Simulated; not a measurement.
# In2Pt: stress in a strained cell

Aim: deform In2Pt (zz strain of -1 %) and compute stress, forces and field gradients with LAPW, PAW and all-electron datasets made for the crystal.

Computed with an electronic-structure code (DFT PBEsol, scalar-relativistic, unless a step's input says otherwise).

### Step 1. The starting structure

The structure is cubic, space group Fm-3m (No. 225). Conventional cell: a = 6.364 Å, b = 6.364 Å, c = 6.364 Å, α = 90.00°, β = 90.00°, γ = 90.00°. In (site symmetry -43m) has 4 Pt at 2.76 Å in its first shell of neighbours. Pt (site symmetry m-3m) is surrounded by 8 In at 2.76 Å.

Structure file:

```cif
data_structure
_symmetry_space_group_name_H-M 'Fm-3m'
_symmetry_Int_Tables_number 225
_cell_length_a 6.3640
_cell_length_b 6.3640
_cell_length_c 6.3640
_cell_angle_alpha 90.000
_cell_angle_beta 90.000
_cell_angle_gamma 90.000
_cell_volume 257.75
loop_
_atom_site_label
_atom_site_type_symbol
_atom_site_symmetry_multiplicity
_atom_site_Wyckoff_symbol
_atom_site_fract_x
_atom_site_fract_y
_atom_site_fract_z
_atom_site_occupancy
In1 In 8 c 0.25000 0.75000 0.75000 1
Pt1 Pt 4 a 0.00000 0.00000 0.00000 1
```

The file gives the conventional cell by its symmetry; the runs use the cell typed in the input.

Atoms are numbered in the order of the input: In1, In2, Pt3.

### Step 2. After the deformation

Space group Fm-3m before, I4/mmm after.

### Step 3. Full-potential LAPW

File input.yaml:

```yaml
crystal:
  lattice:
    - [0.0, 3.182, 3.15018]
    - [3.182, 0.0, 3.15018]
    - [3.182, 3.182, 0.0]
  atoms:
    - { symbol: In, position: [0.25, 0.25, 0.25] }
    - { symbol: In, position: [0.75, 0.75, 0.75] }
    - { symbol: Pt, position: [0.0, 0.0, 0.0] }
kpoints:
  mp_grid: { grid: [11, 11, 11] }
  band_path:
    path:
      - [0.0, 0.0, 0.0]
      - [0.0, 0.5, 0.5]
      - [0.25, 0.75, 0.5]
      - [0.0, 0.5, 0.0]
      - [0.0, 0.0, 0.0]
      - [0.5, 0.5, 0.0]
      - [0.3775380063, 0.6224619937, 0.0]
      - [-0.3775380063, 0.3775380063, 0.0]
      - [0.0, 0.0, 0.0]
    npoints: 5
scf:
  occupations: { method: fermi_dirac, width: 0.08 }
hamiltonian:
  xc: pbesol
  pseudopotentials: { kind: all_electron, lapw: { basis_error: 0.001 } }
output:
  forces: true
  stress: true
  eigenvalues: true
```

Command:

```console
$ dft run input.yaml --threads 1 --pin off --max-ram 4096MiB --backend cpu --events-out ev --progress --plain --runs-dir out
```

Log (excerpt; [...] marks lines left out):

```text
LAPW: plane waves up to 8.475 Å⁻¹, error target 1.0e-3 eV per atom; small_component_spin mean_spin; In in spheres of 1.367 Å, 21 of its electrons in bands, Dirac shells []; Pt in spheres of 1.379 Å, 42 of its electrons in bands, Dirac shells []
[...]
Pseudopotentials: kind: all_electron
Pseudopotential: In, LAPW, valence charge 21, Koelling and Harmon's equation, gaussian nucleus
Pseudopotential: Pt, LAPW, valence charge 42, Koelling and Harmon's equation, gaussian nucleus
Functional definition: PBEsol
[...]
Crystal: 3 atoms, lattice volume = 63.792 Å³
Basis set: ecut = 273.6322778658501 eV, 645 PW (Γ), exchange–correlation at level 2
Bands: 51, of which v1, the nominal top of the filled ones, is band 42 counted from 1 (41 counted from 0)
Symmetry: 16 space group operations
Space group: I4/mmm (ITA 139), of the structure as read, at distance tolerance 4.0e-5 Å
k-points: 126 of 1331
[...]
SCF iter   1: F=—  HF=-820767.071627 eV  |F-HF|=—  |Δ(HF+E_count)|=         —  Δρ=2.08e-2  dr2=1.94e-1  ethr=2.31e-4  ⟨swp⟩=2.8  Hψ=40893  notcnv=0
[...]
the basis was enlarged: its passes take 211.1 KiB over the memory plan, 1 of 1 planned eigensolver slots
[...]
SCF iter   8: F=-820766.718738 eV  HF=-820766.718738 eV  |F-HF|=5.70e-9  |Δ(HF+E_count)|=   1.17e-7  Δρ=4.53e-6  dr2=1.21e-8  ethr=2.62e-10  ⟨swp⟩=2.4  Hψ=18411  notcnv=0
[...]
NSCF: frozen V_eff on 41 k-points
SCF converged after 8 iterations
Free energy (F): -820766.718738 eV
[...]
E sigma→0 (E₀):  -820766.705949 eV
Entropy (-TS):   -0.025577 eV (-8.526 meV/atom)
Fermi energy:    17.617562 eV
[...]
--- Forces (eV/Å), atoms counted from 1 ---
  atom   1  In    -0.00000000     0.00000000     0.00000000
  atom   2  In    -0.00000000     0.00000000     0.00000000
  atom   3  Pt     0.00000000     0.00000000     0.00000000
[...]
--- Stress (GPa, compression-positive) ---
        1.449417       0.000000       0.000000
        0.000000       1.449417       0.000000
        0.000000       0.000000       2.052183
  P = ⅓ Tr σ = 1.6503 GPa (16.503 kbar)
--- Band table (eV; the first three rows and the last of 126) ---
[...]
```

Wall time 58 s (1 thread of Intel Xeon 6975P-C (Granite Rapids), shared host); peak memory 1 GiB.

Result: pressure 1.65 GPa; no gap.

### Step 4. PAW with frozen cores

File input.yaml:

```yaml
crystal:
  lattice:
    - [0.0, 3.182, 3.15018]
    - [3.182, 0.0, 3.15018]
    - [3.182, 3.182, 0.0]
  atoms:
    - { symbol: In, position: [0.25, 0.25, 0.25] }
    - { symbol: In, position: [0.75, 0.75, 0.75] }
    - { symbol: Pt, position: [0.0, 0.0, 0.0] }
kpoints:
  mp_grid: { grid: [11, 11, 11] }
scf:
  occupations: { method: fermi_dirac, width: 0.08 }
hamiltonian:
  xc: pbesol
  pseudopotentials: { kind: paw }
output:
  forces: true
  stress: true
  eigenvalues: true
  efg: { contact_densities: true }
```

Command:

```console
$ dft run input.yaml --threads 1 --pin off --max-ram 4096MiB --backend cpu --events-out ev --progress --plain --runs-dir out
```

Log (excerpt; [...] marks lines left out):

```text
In, Pt: output.efg is read without spin–orbit coupling, which moves field gradients at and beside such atoms by some per cent and up to a factor of two; PAW files take it under magnetization.noncollinear and magnetization.spin_orbit
[...]
Pseudopotentials: kind: paw
Pseudopotential: In, paw, valence charge 13, recommended cutoff 420 eV (normal)
Pseudopotential: Pt, paw, valence charge 18, recommended cutoff 420 eV (normal)
[... 1 set-up line as earlier in the session ...]
[...]
Crystal: 3 atoms, lattice volume = 63.792 Å³
Basis set: ecut = 420 eV, 1243 PW (Γ), exchange–correlation on 60×60×64 points (8 copies of the dense FFT grid, shifted against one another)
Bands: 27, of which v1, the nominal top of the filled ones, is band 22 counted from 1 (21 counted from 0)
[... 2 set-up lines as earlier in the session ...]
[...]
  atom   2  In    -0.00000000     0.00000000     0.00000000
  atom   3  Pt     0.00000000     0.00000000     0.00000000
[...]
--- Stress (GPa, compression-positive) ---
        1.433788       0.000000       0.000000
        0.000000       1.433788       0.000000
        0.000000       0.000000       2.036131
  P = ⅓ Tr σ = 1.6346 GPa (16.346 kbar)
--- PAW observables at the nuclei: V_zz in 10²¹ V/m², potentials from the cell's mean, atoms counted from 1 ---
  atom   1  In V_zz =    -0.065878   η = 0.0000   by run symmetry: allowed
            electrostatic potential = -7944.621598 V   contact ρ = 1131358.052066 e/Å³
  atom   2  In V_zz =    -0.065878   η = 0.0000   by run symmetry: allowed
            electrostatic potential = -7944.621598 V   contact ρ = 1131358.052066 e/Å³
  atom   3  Pt V_zz =    +0.178778   η = 0.0000   by run symmetry: allowed
            electrostatic potential = -16118.197410 V   contact ρ = 12069460.995342 e/Å³
--- Band table (eV; the first three rows and the last of 126) ---
[... band rows left out ...]
[...]
```

It took 6.9 s on 1 thread of Intel Xeon 6975P-C (Granite Rapids), shared host; peak memory 0.58 GiB.

Read from it: pressure 1.63 GPa; no gap; Vzz In1 -0.07 (η = 0.00), Pt3 0.18 (η = 0.00) (10²¹ V/m²).

### Step 5. All-electron PAW on datasets made for the crystal

Changes to input.yaml since step 4:

```diff
@@ -15,3 +15,3 @@
   xc: pbesol
-  pseudopotentials: { kind: paw }
+  pseudopotentials: { kind: all_electron, datasets: crystal }
 output:
```

Command:

```console
$ dft run input.yaml --threads 1 --pin off --max-ram 4096MiB --backend cpu --events-out ev --progress --plain --runs-dir out
```

Log (excerpt; [...] marks lines left out):

```text
[...]
In, Pt: output.efg is read without spin–orbit coupling, which moves field gradients at and beside such atoms by some per cent and up to a factor of two; PAW files take it under magnetization.noncollinear and magnetization.spin_orbit
[...]
[... 1 set-up line as earlier in the session ...]
Pseudopotential: In, paw, valence charge 21, recommended cutoff 260 eV (normal), Koelling and Harmon's equation, gaussian nucleus
Pseudopotential: Pt, paw, valence charge 18, recommended cutoff 260 eV (normal), Koelling and Harmon's equation, gaussian nucleus
[... 1 set-up line as earlier in the session ...]
[...]
Crystal: 3 atoms, lattice volume = 63.792 Å³
Basis set: ecut = 260 eV, 609 PW (Γ), exchange–correlation on 48×48×48 points (8 copies of the dense FFT grid, shifted against one another)
Bands: 22, of which v1, the nominal top of the filled ones, is band 18 counted from 1 (17 counted from 0)
[...]
        0.000000       0.000000       2.050677
  P = ⅓ Tr σ = 1.6489 GPa (16.489 kbar)
  It holds what live shells' own plane waves past their cutoff add
--- PAW observables at the nuclei: V_zz in 10²¹ V/m², potentials from the cell's mean, atoms counted from 1 ---
  atom   1  In V_zz =    -0.059830   η = 0.0000   by run symmetry: allowed
            electrostatic potential = -7942.646890 V   contact ρ = 1131288.138586 e/Å³
  atom   2  In V_zz =    -0.059830   η = 0.0000   by run symmetry: allowed
            electrostatic potential = -7942.646890 V   contact ρ = 1131288.138586 e/Å³
  atom   3  Pt V_zz =    +0.184859   η = 0.0000   by run symmetry: allowed
            electrostatic potential = -16115.297848 V   contact ρ = 12062327.245798 e/Å³
--- Band table (eV; the first three rows and the last of 126) ---
  k-point 0: bands = ["2.9136", "2.9329", "3.1150", "3.1150", "3.1274", "3.4518", "3.4598", "3.4598", "3.6955", "3.7076", "7.5787", "13.3349", "13.3470", "13.3470", "14.7431", "14.7651", "18.7197", "22.0390", "22.1710", "22.1710"]
[...]
```

Wall time 25 s (1 thread of Intel Xeon 6975P-C (Granite Rapids), shared host); peak memory 1.1 GiB.

This run gives: pressure 1.65 GPa; no gap; Vzz In1 -0.06 (η = 0.00), Pt3 0.18 (η = 0.00) (10²¹ V/m²).

### Step 6. Side by side

Stress (GPa, compression positive):

| method | xx | yy | zz | yz | xz | xy |
| --- | --- | --- | --- | --- | --- | --- |
| LAPW | 1.45 | 1.45 | 2.05 | 0.00 | 0.00 | 0.00 |
| PAW | 1.43 | 1.43 | 2.04 | 0.00 | 0.00 | 0.00 |
| crystal datasets | 1.45 | 1.45 | 2.05 | 0.00 | 0.00 | 0.00 |

| method | pressure (GPa) | Vzz In1 (10²¹ V/m²) | Vzz Pt3 (10²¹ V/m²) | SCF cycles, by the record's count |
| --- | --- | --- | --- | --- |
| LAPW | 1.65 | – | – | 8 |
| PAW | 1.63 | -0.07 | 0.18 | 6 |
| crystal datasets | 1.65 | -0.06 | 0.18 | 11 |

### Step 7. Summary of results

| quantity | value |
| --- | --- |
| pressure | LAPW 1.65, PAW 1.63, crystal datasets 1.65 GPa |
| largest shear or deviatoric stress (LAPW) | 0.40 GPa |

What this shows: The largest part of the stress beyond the pressure is 0.40 GPa in size, in the zz component; the atoms are carried along and not relaxed. No run of the undeformed cell stands beside it, so pressure and stress hold what the given cell had before the change, as far as its symmetry allows. PAW: stress within 0.02 GPa of LAPW. Crystal datasets: stress within 0.01 GPa of LAPW. Spin-orbit coupling is left out, though the cell holds Pt; in elements this heavy it can shift bands and gaps by tenths of an eV.
